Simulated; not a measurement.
# CdSeS4: from a guess to a relaxed structure, part 2 of 3

Aim: relax a trial structure of CdSeS4 and see where it ends.

DFT PBE, scalar-relativistic, plane waves, PAW.

**4. Full relaxation**

The end of the coarse run is made exact in the group found at a tolerance of 0.06 Å and reduced to its primitive cell.

input.yaml

```yaml
crystal:
  lattice:
    - [0.0, 3.9402973918, 3.9402973918]
    - [3.9402973918, 0.0, 3.9402973918]
    - [3.9402973918, 3.9402973918, 0.0]
  atoms:
    - { symbol: Cd, position: [0.0, 0.0, 0.0] }
    - { symbol: Se, position: [0.75, 0.75, 0.75] }
    - { symbol: S, position: [0.3931620151, 0.3931620151, 0.8205139546] }
    - { symbol: S, position: [0.3931620151, 0.3931620151, 0.3931620151] }
    - { symbol: S, position: [0.8205139546, 0.3931620151, 0.3931620151] }
    - { symbol: S, position: [0.3931620151, 0.8205139546, 0.3931620151] }
basis:
  ecutwfc: 420
kpoints:
  mp_grid: { grid: [8, 8, 8] }
hamiltonian:
  xc: pbe
scf:
  occupations: { method: gaussian, width: 0.1 }
output:
  forces: true
  stress: true
  eigenvalues: true
  write_density: true
  write_potential: true
  elf: true
  volumetric_format: npy
relax:
  adjacent_minimum: "off"
  f_tol: 0.01
  max_steps: 80
  cell: { stress_tol: 0.05 }
```

On the command line:

```bash
$ dft run input.yaml --threads 1 --pin off --max-ram 2560MiB --backend cpu --events-out ev --progress --plain --runs-dir out
```

Standard output:

```text
Warning: RAYON_NUM_THREADS=1 ignored (pool sized by the plan → 1); use --threads N
[... 10 set-up lines as earlier in the session ...]
Crystal: 6 atoms, lattice volume = 122.354 Å³
Basis set: ecut = 420 eV, 2421 PW (Γ), exchange–correlation on 80×80×80 points (8 copies of the dense FFT grid, shifted against one another)
Bands: 36, of which v1, the nominal top of the filled ones, is band 30 counted from 1 (29 counted from 0)
[... 1 set-up line as earlier in the session ...]
Space group: F-43m (ITA 216), of the structure as read, at distance tolerance 5.0e-5 Å
k-points: 29 of 512 (time reversal used)
[... 10 set-up lines as earlier in the session ...]
SCF iter   1: F=—  HF=-17326.520044 eV  |F-HF|=—  |Δ(HF+E_count)|=         —  Δρ=4.39e-3  dr2=4.52e-2  ethr=1.77e-3  ⟨swp⟩=6.7  Hψ=4181  notcnv=0
preconditioner: auto → Kerker (q_TF=auto, 2.423 Å⁻¹)  [metal: Δε(μ)=0.012 eV  Ē_g=8.473 eV  σ=0.100 eV  W_gap=0.07  n_scr=26 (ndim 8)  ℏωp=21.8 eV  f_vac=0.000  D(μ)=6.01/eV (n_scr^D=58)]
SCF iter   2: F=—  HF=-17326.517828 eV  |F-HF|=—  |Δ(HF+E_count)|=   2.22e-3  Δρ=2.70e-3  dr2=1.88e-2  ethr=7.53e-5  ⟨swp⟩=1.0  Hψ=1276  notcnv=0
SCF iter   3: F=—  HF=-17326.515852 eV  |F-HF|=—  |Δ(HF+E_count)|=   1.98e-3  Δρ=4.62e-4  dr2=2.93e-4  ethr=3.14e-5  ⟨swp⟩=2.1  Hψ=1242  notcnv=0
SCF iter   4: F=—  HF=-17326.515828 eV  |F-HF|=—  |Δ(HF+E_count)|=   2.40e-5  Δρ=2.39e-4  dr2=9.32e-5  ethr=4.89e-7  ⟨swp⟩=2.0  Hψ=1658  notcnv=0
SCF iter   5: F=—  HF=-17326.515847 eV  |F-HF|=—  |Δ(HF+E_count)|=   1.92e-5  Δρ=8.46e-5  dr2=1.79e-5  ethr=1.55e-7  ⟨swp⟩=2.0  Hψ=1753  notcnv=0
SCF iter   6: F=—  HF=-17326.515843 eV  |F-HF|=—  |Δ(HF+E_count)|=   3.94e-6  Δρ=3.58e-5  dr2=2.50e-6  ethr=2.99e-8  ⟨swp⟩=2.0  Hψ=1756  notcnv=0
SCF iter   7: F=—  HF=-17326.515843 eV  |F-HF|=—  |Δ(HF+E_count)|=   2.28e-7  Δρ=1.30e-5  dr2=2.07e-7  ethr=4.16e-9  ⟨swp⟩=2.0  Hψ=1489  notcnv=0
SCF iter   8: F=-17326.515842 eV  HF=-17326.515842 eV  |F-HF|=5.21e-9  |Δ(HF+E_count)|=   2.61e-8  Δρ=2.60e-6  dr2=1.43e-8  ethr=1.67e-10  ⟨swp⟩=9.6  Hψ=6258  notcnv=0
SCF 1 converged in 8 iterations: F = -17326.515842 eV  dr2 = 1.43e-8
relax step   1: F+E_penalty+E_count = -17326.51584249 eV  Δ(F+E_penalty+E_count) = +0.000e0 eV  max|allowed force component| = 1.819e-1 eV/Å  Δτ_max = 0.0000 Å  P = -0.625 GPa  Ω = 122.354 Å³  (8 SCF iters, dr2 threshold 1.00e-7 eV, accepted)
Crystal: 6 atoms, lattice volume = 117.748 Å³
Basis set: ecut = 420 eV, 2277 PW (Γ), exchange–correlation on 80×80×80 points (8 copies of the dense FFT grid, shifted against one another)
[... 2 set-up lines as earlier in the session ...]
iter 1 solved again at ethr=3.37e-5 eV; its pass at ethr=3.10e-3 eV (dr2=2.02e-2 eV) is discarded
SCF iter   1: F=—  HF=-17326.552515 eV  |F-HF|=—  |Δ(HF+E_count)|=         —  Δρ=2.50e-3  dr2=1.99e-2  ethr=3.37e-5  ⟨swp⟩=1.0  Hψ=4845  notcnv=0
preconditioner: auto → Kerker (q_TF=auto, 2.438 Å⁻¹)  [metal: Δε(μ)=0.026 eV  Ē_g=8.535 eV  σ=0.100 eV  W_gap=0.15  n_scr=26 (ndim 8)  ℏωp=22.2 eV  f_vac=0.000  D(μ)=5.67/eV (n_scr^D=58)]
SCF iter   2: F=—  HF=-17326.550697 eV  |F-HF|=—  |Δ(HF+E_count)|=   1.82e-3  Δρ=1.40e-3  dr2=6.72e-3  ethr=3.32e-5  ⟨swp⟩=1.0  Hψ=1044  notcnv=0
SCF iter   3: F=—  HF=-17326.549838 eV  |F-HF|=—  |Δ(HF+E_count)|=   8.60e-4  Δρ=2.37e-4  dr2=1.44e-4  ethr=1.12e-5  ⟨swp⟩=1.3  Hψ=1060  notcnv=0
SCF iter   4: F=—  HF=-17326.549820 eV  |F-HF|=—  |Δ(HF+E_count)|=   1.76e-5  Δρ=1.04e-4  dr2=9.93e-6  ethr=2.41e-7  ⟨swp⟩=2.0  Hψ=1777  notcnv=0
SCF iter   5: F=—  HF=-17326.549820 eV  |F-HF|=—  |Δ(HF+E_count)|=   3.11e-7  Δρ=2.43e-5  dr2=1.06e-6  ethr=1.66e-8  ⟨swp⟩=2.0  Hψ=1787  notcnv=0
SCF iter   6: F=-17326.549820 eV  HF=-17326.549820 eV  |F-HF|=2.09e-8  |Δ(HF+E_count)|=   2.40e-7  Δρ=1.03e-5  dr2=1.14e-7  ethr=1.00e-9  ⟨swp⟩=8.9  Hψ=7915  notcnv=0
SCF 2 converged in 6 iterations: F = -17326.549820 eV  dr2 = 1.14e-7
  Residual-converged pass: ⟨swp⟩=1.1  Hψ=1163  notcnv=0  max |occ|·‖R‖ = 7.0e-9 eV (tolerance 1.0e-8 eV)  dr2=1.14e-7  dr2_onsite=2.33e-8  max |Δocc| = 5.3e-13
relax step   2: F+E_penalty+E_count = -17326.54982024 eV  Δ(F+E_penalty+E_count) = -3.398e-2 eV  max|allowed force component| = 1.789e-1 eV/Å  Δτ_max = 0.0255 Å  P = +0.556 GPa  Ω = 117.748 Å³  energy of the carried Pulay correction = +5.501e-4 eV  (6 SCF iters, dr2 threshold 6.00e-7 eV, accepted)
Crystal: 6 atoms, lattice volume = 115.935 Å³
Basis set: ecut = 420 eV, 2229 PW (Γ), exchange–correlation on 80×80×80 points (8 copies of the dense FFT grid, shifted against one another)
iter 1 solved again at ethr=1.30e-4 eV; its pass at ethr=3.10e-3 eV (dr2=7.79e-2 eV) is discarded
SCF iter   1: F=—  HF=-17326.587675 eV  |F-HF|=—  |Δ(HF+E_count)|=         —  Δρ=5.06e-3  dr2=8.37e-2  ethr=1.30e-4  ⟨swp⟩=1.0  Hψ=5066  notcnv=0
preconditioner: auto → Kerker (q_TF=auto, 2.445 Å⁻¹)  [metal: Δε(μ)=0.060 eV  Ē_g=8.437 eV  σ=0.100 eV  W_gap=0.32  n_scr=26 (ndim 8)  ℏωp=22.3 eV  f_vac=0.000  D(μ)=5.15/eV (n_scr^D=58)]
SCF iter   2: F=—  HF=-17326.580725 eV  |F-HF|=—  |Δ(HF+E_count)|=   6.95e-3  Δρ=2.95e-3  dr2=3.06e-2  ethr=1.30e-4  ⟨swp⟩=1.0  Hψ=1044  notcnv=0
SCF iter   3: F=—  HF=-17326.576496 eV  |F-HF|=—  |Δ(HF+E_count)|=   4.23e-3  Δρ=4.78e-4  dr2=6.49e-4  ethr=5.11e-5  ⟨swp⟩=1.0  Hψ=1044  notcnv=0
SCF iter   4: F=—  HF=-17326.576367 eV  |F-HF|=—  |Δ(HF+E_count)|=   1.29e-4  Δρ=2.41e-4  dr2=1.21e-4  ethr=1.08e-6  ⟨swp⟩=2.0  Hψ=1774  notcnv=0
SCF iter   5: F=—  HF=-17326.576307 eV  |F-HF|=—  |Δ(HF+E_count)|=   6.01e-5  Δρ=5.92e-5  dr2=9.82e-6  ethr=2.01e-7  ⟨swp⟩=2.0  Hψ=1780  notcnv=0
SCF iter   6: F=-17326.576305 eV  HF=-17326.576305 eV  |F-HF|=2.13e-7  |Δ(HF+E_count)|=   1.48e-6  Δρ=1.27e-5  dr2=3.50e-7  ethr=1.00e-9  ⟨swp⟩=7.4  Hψ=7128  notcnv=0
SCF 3 converged in 6 iterations: F = -17326.576305 eV  dr2 = 3.50e-7
relax step   3: F+E_penalty+E_count = -17326.57630517 eV  Δ(F+E_penalty+E_count) = -2.648e-2 eV  max|allowed force component| = 8.285e-3 eV/Å  Δτ_max = 0.0499 Å  P = -0.101 GPa  Ω = 115.935 Å³  energy of the carried Pulay correction = +7.725e-4 eV  (6 SCF iters, dr2 threshold 6.00e-7 eV, accepted)
Crystal: 6 atoms, lattice volume = 115.326 Å³
iter 1 solved again at ethr=1.36e-6 eV; its pass at ethr=3.10e-3 eV (dr2=8.14e-4 eV) is discarded
SCF iter   1: F=—  HF=-17326.576838 eV  |F-HF|=—  |Δ(HF+E_count)|=         —  Δρ=5.07e-4  dr2=7.70e-4  ethr=1.36e-6  ⟨swp⟩=2.0  Hψ=4807  notcnv=0
preconditioner: auto → Kerker (q_TF=auto, 2.447 Å⁻¹)  [metal: Δε(μ)=0.046 eV  Ē_g=8.464 eV  σ=0.100 eV  W_gap=0.25  n_scr=26 (ndim 8)  ℏωp=22.4 eV  f_vac=0.000  D(μ)=5.37/eV (n_scr^D=58)]
SCF iter   2: F=—  HF=-17326.576788 eV  |F-HF|=—  |Δ(HF+E_count)|=   4.93e-5  Δρ=2.82e-4  dr2=2.57e-4  ethr=1.28e-6  ⟨swp⟩=1.0  Hψ=1044  notcnv=0
SCF iter   3: F=—  HF=-17326.576758 eV  |F-HF|=—  |Δ(HF+E_count)|=   3.01e-5  Δρ=5.27e-5  dr2=6.53e-6  ethr=4.28e-7  ⟨swp⟩=1.1  Hψ=1052  notcnv=0
SCF iter   4: F=—  HF=-17326.576717 eV  |F-HF|=—  |Δ(HF+E_count)|=   4.09e-5  Δρ=2.16e-5  dr2=8.13e-7  ethr=1.09e-8  ⟨swp⟩=2.1  Hψ=1670  notcnv=0
SCF iter   5: F=—  HF=-17326.576717 eV  |F-HF|=—  |Δ(HF+E_count)|=   9.88e-8  Δρ=7.34e-6  dr2=1.08e-7  ethr=1.35e-9  ⟨swp⟩=2.0  Hψ=1787  notcnv=0
SCF iter   6: F=-17326.576717 eV  HF=-17326.576717 eV  |F-HF|=1.17e-8  |Δ(HF+E_count)|=   2.26e-8  Δρ=2.72e-6  dr2=1.65e-8  ethr=4.25e-11  ⟨swp⟩=7.0  Hψ=5739  notcnv=0
SCF 4 converged in 6 iterations: F = -17326.576717 eV  dr2 = 1.65e-8
relax step   4: F+E_penalty+E_count = -17326.57671710 eV  Δ(F+E_penalty+E_count) = -4.119e-4 eV  max|allowed force component| = 6.134e-3 eV/Å  Δτ_max = 0.0055 Å  P = +0.068 GPa  Ω = 115.326 Å³  energy of the carried Pulay correction = +8.480e-4 eV  (6 SCF iters, dr2 threshold 2.55e-8 eV, accepted)
Crystal: 6 atoms, lattice volume = 115.368 Å³
iter 1 solved again at ethr=1.23e-7 eV; its pass at ethr=3.10e-3 eV (dr2=7.36e-5 eV) is discarded
SCF iter   1: F=—  HF=-17326.576803 eV  |F-HF|=—  |Δ(HF+E_count)|=         —  Δρ=1.47e-4  dr2=6.93e-5  ethr=1.23e-7  ⟨swp⟩=2.0  Hψ=4165  notcnv=0
preconditioner: auto → Kerker (q_TF=auto, 2.447 Å⁻¹)  [metal: Δε(μ)=0.043 eV  Ē_g=8.457 eV  σ=0.100 eV  W_gap=0.24  n_scr=26 (ndim 8)  ℏωp=22.4 eV  f_vac=0.000  D(μ)=5.40/eV (n_scr^D=58)]
SCF iter   2: F=—  HF=-17326.576772 eV  |F-HF|=—  |Δ(HF+E_count)|=   3.13e-5  Δρ=8.85e-5  dr2=2.68e-5  ethr=1.15e-7  ⟨swp⟩=1.0  Hψ=1044  notcnv=0
SCF iter   3: F=—  HF=-17326.576734 eV  |F-HF|=—  |Δ(HF+E_count)|=   3.75e-5  Δρ=1.56e-5  dr2=6.87e-7  ethr=4.47e-8  ⟨swp⟩=1.0  Hψ=1045  notcnv=0
SCF iter   4: F=—  HF=-17326.576757 eV  |F-HF|=—  |Δ(HF+E_count)|=   2.26e-5  Δρ=8.15e-6  dr2=1.23e-7  ethr=1.14e-9  ⟨swp⟩=2.0  Hψ=1786  notcnv=0
iter 5 did not close the SCF: its close was put off for the readings that it lacked (scf_convergence_deferred on its scf_iter line)
SCF iter   5: F=-17326.576757 eV  HF=-17326.576757 eV  |F-HF|=3.42e-9  |Δ(HF+E_count)|=   2.97e-8  Δρ=1.91e-6  dr2=5.96e-9  ethr=2.04e-10  ⟨swp⟩=2.0  Hψ=1784  notcnv=0
SCF iter   6: F=-17326.576757 eV  HF=-17326.576757 eV  |F-HF|=8.84e-10  |Δ(HF+E_count)|=  9.24e-10  Δρ=7.02e-7  dr2=1.08e-9  ethr=9.93e-12  ⟨swp⟩=4.8  Hψ=5692  notcnv=0
SCF 5 converged in 6 iterations: F = -17326.576757 eV  dr2 = 1.08e-9
relax step   5: F+E_penalty+E_count = -17326.57675677 eV  Δ(F+E_penalty+E_count) = -3.968e-5 eV  max|allowed force component| = 8.087e-4 eV/Å  Δτ_max = 0.0015 Å  P = +0.008 GPa  Ω = 115.368 Å³  energy of the carried Pulay correction = +8.427e-4 eV  (6 SCF iters, dr2 threshold 1.16e-8 eV, accepted)
[... 1 set-up line as earlier in the session ...]
iter 1 solved again at ethr=2.95e-7 eV; its pass at ethr=3.10e-3 eV (dr2=1.77e-4 eV) is discarded
SCF iter   1: F=—  HF=-17326.575940 eV  |F-HF|=—  |Δ(HF+E_count)|=         —  Δρ=7.84e-5  dr2=1.16e-6  ethr=2.95e-7  ⟨swp⟩=3.0  Hψ=6788  notcnv=0
preconditioner: auto → Kerker (q_TF=auto, 2.447 Å⁻¹)  [metal: Δε(μ)=0.043 eV  Ē_g=8.458 eV  σ=0.100 eV  W_gap=0.24  n_scr=26 (ndim 8)  ℏωp=22.4 eV  f_vac=0.000  D(μ)=5.41/eV (n_scr^D=58)]
SCF iter   2: F=—  HF=-17326.575935 eV  |F-HF|=—  |Δ(HF+E_count)|=   5.57e-6  Δρ=3.75e-5  dr2=3.10e-7  ethr=1.93e-9  ⟨swp⟩=2.0  Hψ=1761  notcnv=0
SCF iter   3: F=—  HF=-17326.575935 eV  |F-HF|=—  |Δ(HF+E_count)|=   3.15e-7  Δρ=1.08e-5  dr2=3.96e-8  ethr=5.16e-10  ⟨swp⟩=2.0  Hψ=1309  notcnv=0
SCF iter   4: F=—  HF=-17326.575935 eV  |F-HF|=—  |Δ(HF+E_count)|=   1.68e-8  Δρ=1.04e-6  dr2=6.05e-10  ethr=6.60e-11  ⟨swp⟩=2.0  Hψ=1424  notcnv=0
SCF iter   5: F=—  HF=-17326.575935 eV  |F-HF|=—  |Δ(HF+E_count)|=  1.86e-10  Δρ=2.76e-7  dr2=1.45e-10  ethr=1.01e-12  ⟨swp⟩=2.0  Hψ=1871  notcnv=0
SCF iter   6: F=-17326.575935 eV  HF=-17326.575935 eV  |F-HF|=7.28e-12  |Δ(HF+E_count)|=  5.46e-11  Δρ=6.80e-8  dr2=7.27e-12  ethr=1.00e-12  ⟨swp⟩=5.0  Hψ=4302  notcnv=0
SCF 6 converged in 6 iterations: F = -17326.575935 eV  dr2 = 7.27e-12
relax step   6: F+E_penalty+E_count = -17326.57593483 eV  Δ(F+E_penalty+E_count) = +8.219e-4 eV  max|allowed force component| = 8.326e-4 eV/Å  Δτ_max = 0.0000 Å  P = +0.007 GPa  Ω = 115.368 Å³  stress off target by 7.34e-3 GPa  SCF on the basis re-selected at this cell (its energy is not comparable with the rows above)  (6 SCF iters)
basis re-selected at this cell: Δ(F+E_penalty+E_count) = +8.219e-4 eV, ΔP = -0.001 GPa vs the last step (what re-selecting the basis moved, of the pressure what is left beyond the Pulay correction that the steps carried, after the strain that the cell walked since its last selection, with what the two solves' SCF thresholds leave and, on support functions, any second-order correction that the steps lacked; it is no measure of the basis error at this ecutwfc). This SCF's stress stands 7.34e-3 GPa from its target on what of the cell is left free (relax.cell.stress_tol is 5.00e-2 GPa) and its largest allowed force component is 8.33e-4 eV/Å (relax.f_tol is 1.00e-2 eV/Å): within both
SCF converged after 6 iterations
Free energy (F): -17326.575935 eV
Harris-Foulkes:  -17326.575935 eV  (|F-HF|=7.28e-12)
Internal energy: -17326.548901 eV  (E = F + TS)
E sigma→0 (E₀):  -17326.562418 eV
Entropy (-TS):   -0.027034 eV (-4.506 meV/atom)
Fermi energy:    9.353553 eV
--- Per-component energies (eV) ---
  E_band       = -789.024664
  E_kinetic    = 1038.731127
  E_local      = -6427.840021  (includes V_loc(G=0)·N_el)
  E_nonlocal   = -443.103635
  E_hartree    = 3024.394685
  E_xc         = -662.963786
  E_vxc        = -661.284273  (∫ρ·V_xc dr)
  E_paw        = -8396.791887  (= ΣΔE_a)
  E_vpaw       = -344.316796  (= ΣTr[D̂ρ^β])
  E_aug_tail   = -0.000572  (compensation charges beyond the density's cutoff)
  E_ewald      = -5458.974813
  E_smearing   = -0.027034  (= −TS)
  E_closure    = 0.000000  (closes the sum)
  Σ components = -17326.575935   (vs F -17326.575935, Δ=0.00e0)
--- Forces (eV/Å), atoms counted from 1 ---
  atom   1  Cd     0.00000000     0.00000000    -0.00000000
  atom   2  Se    -0.00000000     0.00000000    -0.00000000
  atom   3  S      0.00083257     0.00083257    -0.00083257
  atom   4  S     -0.00083257    -0.00083257    -0.00083257
  atom   5  S     -0.00083257     0.00083257     0.00083257
  atom   6  S      0.00083257    -0.00083257     0.00083257
  max |Σ_I F_I| component: 4.44e-16 eV/Å
--- Stress (GPa, compression-positive) ---
        0.007336       0.000000       0.000000
        0.000000       0.007336      -0.000000
        0.000000       0.000000       0.007336
  P = ⅓ Tr σ = 0.0073 GPa (0.073 kbar)
--- Band table (eV; the first three rows and the last of 29) ---
  k-point 0: bands = ["-93.1355", "-54.2055", "-54.2055", "-54.2055", "-38.2741", "-38.2741", "-38.2741", "-38.2727", "-38.2727", "-7.2877", "-2.6331", "-2.6331", "-2.6331", "-2.5912", "0.8667", "0.8667", "0.8800", "0.8800", "0.8800", "1.3450", "3.5840", "3.5840", "3.5840", "5.4394", "5.4394", "7.7412", "7.7412", "7.7412", "8.4766", "10.3002", "10.3002", "10.3002", "11.2856", "11.2856", "11.2856", "14.7230"]
  k-point 1: bands = ["-93.1355", "-54.2055", "-54.2055", "-54.2055", "-38.2741", "-38.2741", "-38.2741", "-38.2727", "-38.2727", "-7.2299", "-2.9335", "-2.6524", "-2.6524", "-2.5608", "0.8531", "0.8531", "0.9175", "0.9224", "0.9224", "1.6036", "3.6562", "3.6562", "3.6999", "5.3306", "5.3306", "7.3271", "7.9547", "7.9547", "9.0582", "9.9954", "9.9954", "10.3074", "10.8501", "11.2722", "11.2722", "14.2326"]
  k-point 2: bands = ["-93.1355", "-54.2056", "-54.2055", "-54.2055", "-38.2741", "-38.2741", "-38.2741", "-38.2727", "-38.2727", "-7.0745", "-3.4774", "-2.6977", "-2.6977", "-2.5995", "0.8717", "0.8717", "0.9717", "0.9717", "0.9724", "2.1428", "3.7850", "3.7850", "4.0692", "5.2581", "5.2581", "7.0983", "8.2135", "8.2135", "8.8522", "9.4008", "9.4008", "10.3249", "10.8532", "11.3488", "11.3488", "13.4400"]
  k-point 28: bands = ["-93.1355", "-54.2056", "-54.2056", "-54.2055", "-38.2741", "-38.2741", "-38.2741", "-38.2727", "-38.2727", "-6.6010", "-4.1363", "-3.6444", "-2.9207", "-2.2092", "0.9563", "0.9574", "0.9597", "0.9616", "1.0068", "3.6857", "3.7472", "3.7615", "5.3724", "5.4755", "5.8765", "6.8277", "7.5301", "7.8745", "9.0313", "9.2042", "9.4060", "9.8345", "9.8826", "10.0098", "10.5312", "13.7320"]
--- Relaxed structure (5 steps of the walk, 5 accepted, 1 SCFs on fresh bases) ---
  F+E_penalty+E_count = -17326.57593483 eV   max|allowed force component| = 8.326e-4 eV/Å   (the final SCF, on the basis selected at the relaxed cell)
  cell:  # Å, volume = 115.3678 Å³
    - [-2.669986673769163e-32, 3.8638314150098974, 3.8638314150098974]
    - [3.8638314150098974, -1.6356203252600857e-32, 3.8638314150098974]
    - [3.8638314150098974, 3.8638314150098974, -6.471181276015727e-33]
  atoms:
    - { symbol: Cd, position: [-2.0422289370389803e-17, -2.1174386393394787e-17, -2.1229417882882948e-17] }
    - { symbol: Se, position: [0.7499999999999999, 0.7499999999999999, 0.7499999999999999] }
    - { symbol: S, position: [0.3871215921149978, 0.3871215921149978, 0.8386352236550068] }
    - { symbol: S, position: [0.3871215921149978, 0.3871215921149978, 0.3871215921149978] }
    - { symbol: S, position: [0.8386352236550068, 0.3871215921149978, 0.38712159211499775] }
    - { symbol: S, position: [0.3871215921149978, 0.8386352236550068, 0.38712159211499775] }
```

Run time: 67 s. Hardware: 1 thread of Arm Neoverse V2, shared host; peak memory 0.42 GiB.

Relaxation path:

```csv
step,energy from step 1 (eV/cell),largest force component (eV/Å),pressure (GPa),volume (Å³)
1,0.0000,0.1819,-0.62,122.35
2,-0.0340,0.1789,0.56,117.75
3,-0.0605,0.0083,-0.10,115.93
4,-0.0609,0.0061,0.07,115.33
5,-0.0609,0.0008,0.01,115.37
6,-0.0601,0.0008,0.01,115.37
```

Step 1 is the start. Step 6 repeats the geometry before it on a plane-wave basis chosen anew for that cell, so its energy need not be comparable with the rows above.

Lengths and angles in the start's conventional setting:

|  | before | after | change |
| --- | --- | --- | --- |
| a (Å) | 7.881 | 7.728 | -1.9 % |
| b (Å) | 7.881 | 7.728 | -1.9 % |
| c (Å) | 7.881 | 7.728 | -1.9 % |
| volume (Å³/atom) | 20.39 | 19.23 | -5.7 % |
| shortest distance (Å) | 2.381 | 2.467 | +3.6 % |
| space group (0.01 Å) | F-43m | F-43m | same |

The run keeps the 24 symmetry operations of the start, so it could not have lowered the symmetry.

Axes a, b and c in the maps are those of this run's conventional cell (a, b, c = 7.728, 7.728, 7.728 Å).

Density in a lattice plane of the grid's cell (edges 7.73 and 7.73 Å, at 0.113 of the third edge), which holds S.

Ten even steps from '0' (0.08 e/Å³) to '9' (1.40 e/Å³):
```
531000147776311100000013
110000266137410000000001
000000157467310000100000
000000125764100011211000
012210001221000012221000
146752100000000011211000
376475100000000000100001
473166200001110000000001
367774100013531000000111
234431000026962000013443
311100000013531000147776
410000000001110000266137
310000100000000000157467
100011211000000000125764
000012221000012210001221
000011211000146752100000
000000100001376475100000
110000000001473166200001
531000000111367774100013
962000013443234431000026
```
Columns run along the first of these edges and rows up along the second, over one cell in 24 and 20 even steps from the bottom left corner. Atoms in the plane (fractional): S at (0.11, 0.61), S at (0.61, 0.11), S at (0.39, 0.89), S at (0.89, 0.39).

ELF in the same plane.

Ten even steps from ' ' (0.01) to '@' (0.87):
```
--::....  ::##@@@@####@@##------::....    ....::
......  ..--%%@@**  ..##%%==..    ..::::........
..      ..--%%@@##::++@@%%==..  ::==++++==::....
....::::....==%%@@@@@@@@##::..::==**####**==..  
--##%%%%##--..--##%%%%##--....--**##%%##**--....
##@@@@@@@@%%==....::::....  ..==**####**==::..::
%%@@++::##@@%%--..      ......::==++++==::  ..==
%%##..  **@@%%--..  ..............::::..    ..==
##@@####@@@@##::  ....::--::....    ....::------
++**%%%%%%##--..  ..::------::..  ..--##%%%%%%**
##------::....    ....::--::....  ::##@@@@####@@
%%==..    ..::::..............  ..--%%@@**  ..##
%%==..  ::==++++==::......      ..--%%@@##::++@@
##::..::==**####**==..  ....::::....==%%@@@@@@@@
--....--**##%%##**--....--##%%%%##--..--##%%%%##
..  ..==**####**==::..::##@@@@@@@@%%==....::::..
......::==++++==::  ..==%%@@++::##@@%%--..      
..........::::..    ..==%%##..  **@@%%--..  ....
--::....    ....::------##@@####@@@@##::  ....::
----::..  ..--##%%%%%%**++**%%%%%%##--..  ..::--
```
Columns run along the first of these edges and rows up along the second, over one cell in 24 and 20 even steps from the bottom left corner. Atoms in the plane (fractional): S at (0.11, 0.61), S at (0.61, 0.11), S at (0.39, 0.89), S at (0.89, 0.39).

Both are smooth fields of the valence electrons: close to the nuclei they are not physical.

The highest ELF values outside the cores: 0.87 beside S, off the lines to its neighbours, 0.8 Å from S; 0.87 in the shell around S, 0.8 Å from S; 0.80 in the shell around Se, 0.8 Å from Se.

[end of part 2 of 3]
